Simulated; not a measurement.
# AlAsH (quartet): PBE, BLYP, r2SCAN, B97M-V, PBE0, B3LYP, wB97M-V, B2PLYP over vertical spin and charge gaps, def2-QZVPP, part 2 of 3

Gaussian basis; def2-QZVPP, all electrons in the functionals, frozen cores in the correlation of double hybrids and RPA. Earlier steps stand in the parts before.

**14. B97M-V, charge 0, quartet**

in.yaml reads:

```yaml
crystal:
  periodic: [false, false, false]
  atoms:
    - {symbol: Al, position_ang: [0.000000, -0.117481, 1.805728]}
    - {symbol: As, position_ang: [0.000000, 0.024611, -0.684636]}
    - {symbol: H, position_ang: [0.000000, 1.315495, 2.552431]}
basis:
  gaussian: {orbitals: "def2-QZVPP.json"}
magnetization: {spin_polarized: true, initial_magnetization: 3}
hamiltonian: {xc: {name: B97M-V}}
```

Launch:

```sh
> dft run in.yaml --threads 1 --pin off --events-out ev --progress --plain --max-ram 2393MiB
```

Output, cut to the lines that bear on the results:

```text
Functional definition: B97M-V
  name "B97M-V"
  cite "Mardirossian & Head-Gordon, J. Chem. Phys. 142, 074111 (2015) doi:10.1063/1.4907719"
  cite "Becke, J. Chem. Phys. 107, 8554 (1997) doi:10.1063/1.475007"
  cite "Vydrov & Van Voorhis, J. Chem. Phys. 133, 244103 (2010) doi:10.1063/1.3521275"
  # Of w^i u^j: cxij and so on, Table III.
[...]
  gx(w, u) = cx00 + cx01*u + cx02*u^2 + (cx10 + cx11*u)*w
[...]
  gos(w, u) = cos00 + cos01*u + cos03*u^3 + cos10*w + cos32*w^3*u^2
[...]
      + integral(e_c_pw_mod_opposite_spin*gos(b97_w_opposite, b97_u_opposite)) + vv10(b, c)
899 factors; their error is unknown
[...]
mean field -67440.97115506 eV, -2478.4099768165 hartree, gradient 5.9e-5 eV, S^2 3.755658; 3 other end points of the search recorded, 0 dependent functions left out
reference -67440.97121729 eV, -2478.4099791032 hartree; 25, 22 occupied and 164, 167 virtual orbitals, 899 factors
Total energy: -67440.97121729 eV, -2478.4099791032 hartree
```

Wall time 50 s (1 thread of Arm Neoverse V1, shared host); peak memory 0.48 GiB.

From the report: ⟨S²⟩ of the determinant 3.756 (pure quartet: 3.75).

**15. B97M-V, charge 0, sextet**

Edit in.yaml of step 14 so:

```diff
@@ -8,3 +8,3 @@
   gaussian: {orbitals: "def2-QZVPP.json"}
-magnetization: {spin_polarized: true, initial_magnetization: 3}
+magnetization: {spin_polarized: true, initial_magnetization: 5}
 hamiltonian: {xc: {name: B97M-V}}
```

Same command.

Output, cut to the lines that bear on the results:

```text
Functional definition: B97M-V
  name "B97M-V"
  cite "Mardirossian & Head-Gordon, J. Chem. Phys. 142, 074111 (2015) doi:10.1063/1.4907719"
  cite "Becke, J. Chem. Phys. 107, 8554 (1997) doi:10.1063/1.475007"
  cite "Vydrov & Van Voorhis, J. Chem. Phys. 133, 244103 (2010) doi:10.1063/1.3521275"
  # Of w^i u^j: cxij and so on, Table III.
[...]
  gx(w, u) = cx00 + cx01*u + cx02*u^2 + (cx10 + cx11*u)*w
[...]
  gos(w, u) = cos00 + cos01*u + cos03*u^3 + cos10*w + cos32*w^3*u^2
[...]
      + integral(e_c_pw_mod_opposite_spin*gos(b97_w_opposite, b97_u_opposite)) + vv10(b, c)
899 factors; their error is unknown
[...]
mean field -67437.45998899 eV, -2478.2809438432 hartree, gradient 4.5e-5 eV, S^2 8.753584; 0 other end points of the search recorded, 0 dependent functions left out
reference -67437.46005501 eV, -2478.2809462693 hartree; 26, 21 occupied and 163, 168 virtual orbitals, 899 factors
Total energy: -67437.46005501 eV, -2478.2809462693 hartree
```

It took 26 s on 1 thread of Arm Neoverse V1, shared host; peak memory 0.33 GiB.

From the report: ⟨S²⟩ of the determinant 8.754 (pure sextet: 8.75).

From charge 0, quartet: +81.0 kcal/mol.

**16. B97M-V, charge 1, triplet**

Edit in.yaml of step 15 so:

```diff
@@ -8,3 +8,4 @@
   gaussian: {orbitals: "def2-QZVPP.json"}
-magnetization: {spin_polarized: true, initial_magnetization: 5}
+total_charge: 1
+magnetization: {spin_polarized: true, initial_magnetization: 2}
 hamiltonian: {xc: {name: B97M-V}}
```

Launched as before.

Output, cut to the lines that bear on the results:

```text
Functional definition: B97M-V
  name "B97M-V"
  cite "Mardirossian & Head-Gordon, J. Chem. Phys. 142, 074111 (2015) doi:10.1063/1.4907719"
  cite "Becke, J. Chem. Phys. 107, 8554 (1997) doi:10.1063/1.475007"
  cite "Vydrov & Van Voorhis, J. Chem. Phys. 133, 244103 (2010) doi:10.1063/1.3521275"
  # Of w^i u^j: cxij and so on, Table III.
[...]
  gx(w, u) = cx00 + cx01*u + cx02*u^2 + (cx10 + cx11*u)*w
[...]
  gos(w, u) = cos00 + cos01*u + cos03*u^3 + cos10*w + cos32*w^3*u^2
[...]
      + integral(e_c_pw_mod_opposite_spin*gos(b97_w_opposite, b97_u_opposite)) + vv10(b, c)
899 factors; their error is unknown
[...]
mean field -67433.66762814 eV, -2478.1415771525 hartree, gradient 3.3e-5 eV, S^2 2.017832; 2 other end points of the search recorded, 0 dependent functions left out
reference -67433.66768869 eV, -2478.1415793779 hartree; 24, 22 occupied and 165, 167 virtual orbitals, 899 factors
Total energy: -67433.66768869 eV, -2478.1415793779 hartree
```

It took 36 s on 1 thread of Arm Neoverse V1, shared host; peak memory 0.46 GiB.

From the report: ⟨S²⟩ of the determinant 2.018 (pure triplet: 2.00).

From charge 0, quartet: +168.4 kcal/mol.

**17. B97M-V, charge 1, quintet**

Edit in.yaml of step 16 so:

```diff
@@ -9,3 +9,3 @@
 total_charge: 1
-magnetization: {spin_polarized: true, initial_magnetization: 2}
+magnetization: {spin_polarized: true, initial_magnetization: 4}
 hamiltonian: {xc: {name: B97M-V}}
```

The command is unchanged.

Output, cut to the lines that bear on the results:

```text
Functional definition: B97M-V
  name "B97M-V"
  cite "Mardirossian & Head-Gordon, J. Chem. Phys. 142, 074111 (2015) doi:10.1063/1.4907719"
  cite "Becke, J. Chem. Phys. 107, 8554 (1997) doi:10.1063/1.475007"
  cite "Vydrov & Van Voorhis, J. Chem. Phys. 133, 244103 (2010) doi:10.1063/1.3521275"
  # Of w^i u^j: cxij and so on, Table III.
[...]
  gx(w, u) = cx00 + cx01*u + cx02*u^2 + (cx10 + cx11*u)*w
[...]
  gos(w, u) = cos00 + cos01*u + cos03*u^3 + cos10*w + cos32*w^3*u^2
[...]
      + integral(e_c_pw_mod_opposite_spin*gos(b97_w_opposite, b97_u_opposite)) + vv10(b, c)
899 factors; their error is unknown
[...]
mean field -67431.90451227 eV, -2478.0767838393 hartree, gradient 6.7e-5 eV, S^2 6.004535; 0 other end points of the search recorded, 0 dependent functions left out
reference -67431.90457845 eV, -2478.0767862715 hartree; 25, 21 occupied and 164, 168 virtual orbitals, 899 factors
Total energy: -67431.90457845 eV, -2478.0767862715 hartree
```

Wall time 27 s (1 thread of Arm Neoverse V1, shared host); peak memory 0.33 GiB.

From the report: ⟨S²⟩ of the determinant 6.005 (pure quintet: 6.00).

From charge 0, quartet: +209.1 kcal/mol.

**18. PBE0, charge 0, quartet**

Edit in.yaml of step 17 so:

```diff
@@ -8,4 +8,4 @@
   gaussian: {orbitals: "def2-QZVPP.json"}
-total_charge: 1
-magnetization: {spin_polarized: true, initial_magnetization: 4}
-hamiltonian: {xc: {name: B97M-V}}
+magnetization: {spin_polarized: true, initial_magnetization: 3}
+hamiltonian: {xc: {name: PBE0}}
+output: {orbitals: {seedname: orbitals}}
```

Launched as before.

Output, cut to the lines that bear on the results:

```text
Functional definition: PBE0
  name "PBE0"
  cite "Adamo & Barone, J. Chem. Phys. 110, 6158 (1999) doi:10.1063/1.478522"
  cite "Perdew, Burke & Ernzerhof, Phys. Rev. Lett. 77, 3865 (1996) doi:10.1103/PhysRevLett.77.3865"
  parent pbe
[...]
1023 factors; their error is unknown
[...]
mean field -67443.45059040 eV, -2478.5010943844 hartree, gradient 2.5e-5 eV, S^2 3.757309; 1 other end points of the search recorded, 0 dependent functions left out
reference -67443.45062275 eV, -2478.5010955734 hartree; 25, 22 occupied and 164, 167 virtual orbitals, 1023 factors
Total energy: -67443.45062275 eV, -2478.5010955734 hartree
```

It took 13 s on 1 thread of Arm Neoverse V1, shared host; peak memory 0.45 GiB.

From the report: ⟨S²⟩ of the determinant 3.757 (pure quartet: 3.75).

**19. PBE0, charge 0, sextet**

Edit in.yaml of step 18 so:

```diff
@@ -8,3 +8,3 @@
   gaussian: {orbitals: "def2-QZVPP.json"}
-magnetization: {spin_polarized: true, initial_magnetization: 3}
+magnetization: {spin_polarized: true, initial_magnetization: 5}
 hamiltonian: {xc: {name: PBE0}}
```

Launched as before.

Output, cut to the lines that bear on the results:

```text
Functional definition: PBE0
  name "PBE0"
  cite "Adamo & Barone, J. Chem. Phys. 110, 6158 (1999) doi:10.1063/1.478522"
  cite "Perdew, Burke & Ernzerhof, Phys. Rev. Lett. 77, 3865 (1996) doi:10.1103/PhysRevLett.77.3865"
  parent pbe
[...]
1023 factors; their error is unknown
[...]
mean field -67440.09962260 eV, -2478.3779485892 hartree, gradient 4.2e-5 eV, S^2 8.754503; 0 other end points of the search recorded, 0 dependent functions left out
reference -67440.09965851 eV, -2478.3779499090 hartree; 26, 21 occupied and 163, 168 virtual orbitals, 1023 factors
Total energy: -67440.09965851 eV, -2478.3779499090 hartree
```

Wall time 11 s (1 thread of Arm Neoverse V1, shared host); peak memory 0.44 GiB.

From the report: ⟨S²⟩ of the determinant 8.755 (pure sextet: 8.75).

From charge 0, quartet: +77.3 kcal/mol.

**20. PBE0, charge 1, triplet**

Edit in.yaml of step 19 so:

```diff
@@ -8,3 +8,4 @@
   gaussian: {orbitals: "def2-QZVPP.json"}
-magnetization: {spin_polarized: true, initial_magnetization: 5}
+total_charge: 1
+magnetization: {spin_polarized: true, initial_magnetization: 2}
 hamiltonian: {xc: {name: PBE0}}
```

The command is unchanged.

Output, cut to the lines that bear on the results:

```text
Functional definition: PBE0
  name "PBE0"
  cite "Adamo & Barone, J. Chem. Phys. 110, 6158 (1999) doi:10.1063/1.478522"
  cite "Perdew, Burke & Ernzerhof, Phys. Rev. Lett. 77, 3865 (1996) doi:10.1103/PhysRevLett.77.3865"
  parent pbe
[...]
1023 factors; their error is unknown
[...]
mean field -67436.03008587 eV, -2478.2283958729 hartree, gradient 3.0e-5 eV, S^2 2.027593; 2 other end points of the search recorded, 0 dependent functions left out
reference -67436.03011762 eV, -2478.2283970396 hartree; 24, 22 occupied and 165, 167 virtual orbitals, 1023 factors
Total energy: -67436.03011762 eV, -2478.2283970396 hartree
```

It took 15 s on 1 thread of Arm Neoverse V1, shared host; peak memory 0.44 GiB.

From the report: ⟨S²⟩ of the determinant 2.028 (pure triplet: 2.00).

From charge 0, quartet: +171.1 kcal/mol.

**21. PBE0, charge 1, quintet**

Edit in.yaml of step 20 so:

```diff
@@ -9,3 +9,3 @@
 total_charge: 1
-magnetization: {spin_polarized: true, initial_magnetization: 2}
+magnetization: {spin_polarized: true, initial_magnetization: 4}
 hamiltonian: {xc: {name: PBE0}}
```

Launched as before.

Output, cut to the lines that bear on the results:

```text
Functional definition: PBE0
  name "PBE0"
  cite "Adamo & Barone, J. Chem. Phys. 110, 6158 (1999) doi:10.1063/1.478522"
  cite "Perdew, Burke & Ernzerhof, Phys. Rev. Lett. 77, 3865 (1996) doi:10.1103/PhysRevLett.77.3865"
  parent pbe
[...]
1023 factors; their error is unknown
[...]
mean field -67434.42766830 eV, -2478.1695081132 hartree, gradient 6.9e-5 eV, S^2 6.009004; 0 other end points of the search recorded, 0 dependent functions left out
reference -67434.42770299 eV, -2478.1695093882 hartree; 25, 21 occupied and 164, 168 virtual orbitals, 1023 factors
Total energy: -67434.42770299 eV, -2478.1695093882 hartree
```

Run time: 10 s. Hardware: 1 thread of Arm Neoverse V1, shared host; peak memory 0.44 GiB.

From the report: ⟨S²⟩ of the determinant 6.009 (pure quintet: 6.00).

From charge 0, quartet: +208.1 kcal/mol.

**22. B3LYP, charge 0, quartet**

Edit in.yaml of step 21 so:

```diff
@@ -8,5 +8,3 @@
   gaussian: {orbitals: "def2-QZVPP.json"}
-total_charge: 1
-magnetization: {spin_polarized: true, initial_magnetization: 4}
-hamiltonian: {xc: {name: PBE0}}
-output: {orbitals: {seedname: orbitals}}
+magnetization: {spin_polarized: true, initial_magnetization: 3}
+hamiltonian: {xc: {name: B3LYP}}
```

The command is unchanged.

Output, cut to the lines that bear on the results:

```text
Functional definition: B3LYP
  name "B3LYP"
  cite "Stephens, Devlin, Chabalowski & Frisch, J. Phys. Chem. 98, 11623 (1994) doi:10.1021/j100096a001"
  cite "Becke, Phys. Rev. A 38, 3098 (1988) doi:10.1103/PhysRevA.38.3098"
  cite "Lee, Yang & Parr, Phys. Rev. B 37, 785 (1988) doi:10.1103/PhysRevB.37.785"
  cite "Vosko, Wilk & Nusair, Can. J. Phys. 58, 1200 (1980) doi:10.1139/p80-159"
[...]
977 factors; their error is unknown
[...]
mean field -67455.72542089 eV, -2478.9521860848 hartree, gradient 4.1e-5 eV, S^2 3.755576; 1 other end points of the search recorded, 0 dependent functions left out
reference -67455.72563438 eV, -2478.9521939303 hartree; 25, 22 occupied and 164, 167 virtual orbitals, 977 factors
Total energy: -67455.72563438 eV, -2478.9521939303 hartree
```

It took 13 s on 1 thread of Arm Neoverse V1, shared host; peak memory 0.44 GiB.

From the report: ⟨S²⟩ of the determinant 3.756 (pure quartet: 3.75).

**23. B3LYP, charge 0, sextet**

Edit in.yaml of step 22 so:

```diff
@@ -8,3 +8,3 @@
   gaussian: {orbitals: "def2-QZVPP.json"}
-magnetization: {spin_polarized: true, initial_magnetization: 3}
+magnetization: {spin_polarized: true, initial_magnetization: 5}
 hamiltonian: {xc: {name: B3LYP}}
```

The command is unchanged.

Output, cut to the lines that bear on the results:

```text
Functional definition: B3LYP
  name "B3LYP"
  cite "Stephens, Devlin, Chabalowski & Frisch, J. Phys. Chem. 98, 11623 (1994) doi:10.1021/j100096a001"
  cite "Becke, Phys. Rev. A 38, 3098 (1988) doi:10.1103/PhysRevA.38.3098"
  cite "Lee, Yang & Parr, Phys. Rev. B 37, 785 (1988) doi:10.1103/PhysRevB.37.785"
  cite "Vosko, Wilk & Nusair, Can. J. Phys. 58, 1200 (1980) doi:10.1139/p80-159"
[...]
977 factors; their error is unknown
[...]
mean field -67452.12866839 eV, -2478.8200078683 hartree, gradient 4.1e-5 eV, S^2 8.754577; 0 other end points of the search recorded, 0 dependent functions left out
reference -67452.12888165 eV, -2478.8200157054 hartree; 26, 21 occupied and 163, 168 virtual orbitals, 977 factors
Total energy: -67452.12888165 eV, -2478.8200157054 hartree
```

It took 11 s on 1 thread of Arm Neoverse V1, shared host; peak memory 0.43 GiB.

From the report: ⟨S²⟩ of the determinant 8.755 (pure sextet: 8.75).

From charge 0, quartet: +82.9 kcal/mol.

**24. B3LYP, charge 1, triplet**

Edit in.yaml of step 23 so:

```diff
@@ -8,3 +8,4 @@
   gaussian: {orbitals: "def2-QZVPP.json"}
-magnetization: {spin_polarized: true, initial_magnetization: 5}
+total_charge: 1
+magnetization: {spin_polarized: true, initial_magnetization: 2}
 hamiltonian: {xc: {name: B3LYP}}
```

The command is unchanged.

Output, cut to the lines that bear on the results:

```text
Functional definition: B3LYP
  name "B3LYP"
  cite "Stephens, Devlin, Chabalowski & Frisch, J. Phys. Chem. 98, 11623 (1994) doi:10.1021/j100096a001"
  cite "Becke, Phys. Rev. A 38, 3098 (1988) doi:10.1103/PhysRevA.38.3098"
  cite "Lee, Yang & Parr, Phys. Rev. B 37, 785 (1988) doi:10.1103/PhysRevB.37.785"
  cite "Vosko, Wilk & Nusair, Can. J. Phys. 58, 1200 (1980) doi:10.1139/p80-159"
[...]
977 factors; their error is unknown
[...]
mean field -67448.37694138 eV, -2478.6821344438 hartree, gradient 3.0e-5 eV, S^2 2.014513; 2 other end points of the search recorded, 0 dependent functions left out
reference -67448.37715892 eV, -2478.6821424381 hartree; 24, 22 occupied and 165, 167 virtual orbitals, 977 factors
Total energy: -67448.37715892 eV, -2478.6821424381 hartree
```

It took 17 s on 1 thread of Arm Neoverse V1, shared host; peak memory 0.44 GiB.

From the report: ⟨S²⟩ of the determinant 2.015 (pure triplet: 2.00).

From charge 0, quartet: +169.5 kcal/mol.

**25. B3LYP, charge 1, quintet**

Edit in.yaml of step 24 so:

```diff
@@ -9,3 +9,3 @@
 total_charge: 1
-magnetization: {spin_polarized: true, initial_magnetization: 2}
+magnetization: {spin_polarized: true, initial_magnetization: 4}
 hamiltonian: {xc: {name: B3LYP}}
```

Same command.

Output, cut to the lines that bear on the results:

```text
Functional definition: B3LYP
  name "B3LYP"
  cite "Stephens, Devlin, Chabalowski & Frisch, J. Phys. Chem. 98, 11623 (1994) doi:10.1021/j100096a001"
  cite "Becke, Phys. Rev. A 38, 3098 (1988) doi:10.1103/PhysRevA.38.3098"
  cite "Lee, Yang & Parr, Phys. Rev. B 37, 785 (1988) doi:10.1103/PhysRevB.37.785"
  cite "Vosko, Wilk & Nusair, Can. J. Phys. 58, 1200 (1980) doi:10.1139/p80-159"
[...]
977 factors; their error is unknown
[...]
mean field -67446.60808935 eV, -2478.6171303308 hartree, gradient 2.6e-5 eV, S^2 6.008047; 0 other end points of the search recorded, 0 dependent functions left out
reference -67446.60830806 eV, -2478.6171383681 hartree; 25, 21 occupied and 164, 168 virtual orbitals, 977 factors
Total energy: -67446.60830806 eV, -2478.6171383681 hartree
```

It took 11 s on 1 thread of Arm Neoverse V1, shared host; peak memory 0.43 GiB.

From the report: ⟨S²⟩ of the determinant 6.008 (pure quintet: 6.00).

From charge 0, quartet: +210.3 kcal/mol.

(Part 2 of 3 ends here.)
